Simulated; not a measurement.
Relaxation of a periodic cell of 17 atoms, NaMg8O8 (host MgO, host structure Fm-3m, interstitial Na), to a largest force component of 0.03 eV/Å in at most 60 steps.

Theory: DFT PBE, scalar-relativistic, plane waves, PAW. Settings: PAW set soft_1, cutoff 420 eV, k mesh 3x3x3, gaussian smearing 0.05 eV, spin collinear.

```xyz
17
Lattice="0.0000 4.2112 4.2112 4.2112 0.0000 4.2112 4.2112 4.2112 0.0000" Properties=species:S:1:pos:R:3
Mg 0.000 0.000 0.000
O 2.106 2.106 2.106
Mg 2.106 2.106 0.000
O 4.211 4.211 2.106
Mg 2.106 0.000 2.106
O 4.211 2.106 4.211
Mg 4.211 2.106 2.106
O 6.317 4.211 4.211
Mg 0.000 2.106 2.106
O 2.106 4.211 4.211
Mg 2.106 4.211 2.106
O 4.211 6.317 4.211
Mg 2.106 2.106 4.211
O 4.211 4.211 6.317
Mg 4.211 4.211 4.211
O 6.317 6.317 6.317
Na 5.237 5.242 7.363
```

Task: Where does it end, and by what steps?

Result: It converged. After 5 steps the energy has fallen by 3.405 eV; Mg1 moved furthest, 0.22 Å.

```tsv
step	energy less start (eV)	largest force component (eV/Å)	accepted
0	0.0000	4.130	yes
1	-2.0208	2.455	yes
2	-3.3988	0.163	yes
3	-3.4043	0.078	yes
4	-3.4046	0.047	yes
5	-3.4052	0.001	yes
```

```xyz
17
Lattice="0.0000 4.2112 4.2112 4.2112 0.0000 4.2112 4.2112 4.2112 0.0000" Properties=species:S:1:pos:R:3
Mg -0.130 -0.130 0.128
O 2.090 2.090 2.119
Mg 2.232 2.233 0.128
O 4.224 4.224 2.120
Mg 2.114 -0.011 2.095
O 4.150 2.164 4.270
Mg 4.081 2.233 1.977
O 6.301 4.224 4.197
Mg -0.012 2.115 2.095
O 2.163 4.151 4.270
Mg 2.233 4.081 1.977
O 4.224 6.301 4.197
Mg 2.114 2.115 4.221
O 4.150 4.150 6.257
Mg 4.200 4.200 4.221
O 6.374 6.375 6.257
Na 5.262 5.262 7.369
```

Run time: 65 s on 4 threads of Arm Neoverse V2 (shared host), peak memory 0.78 GiB.
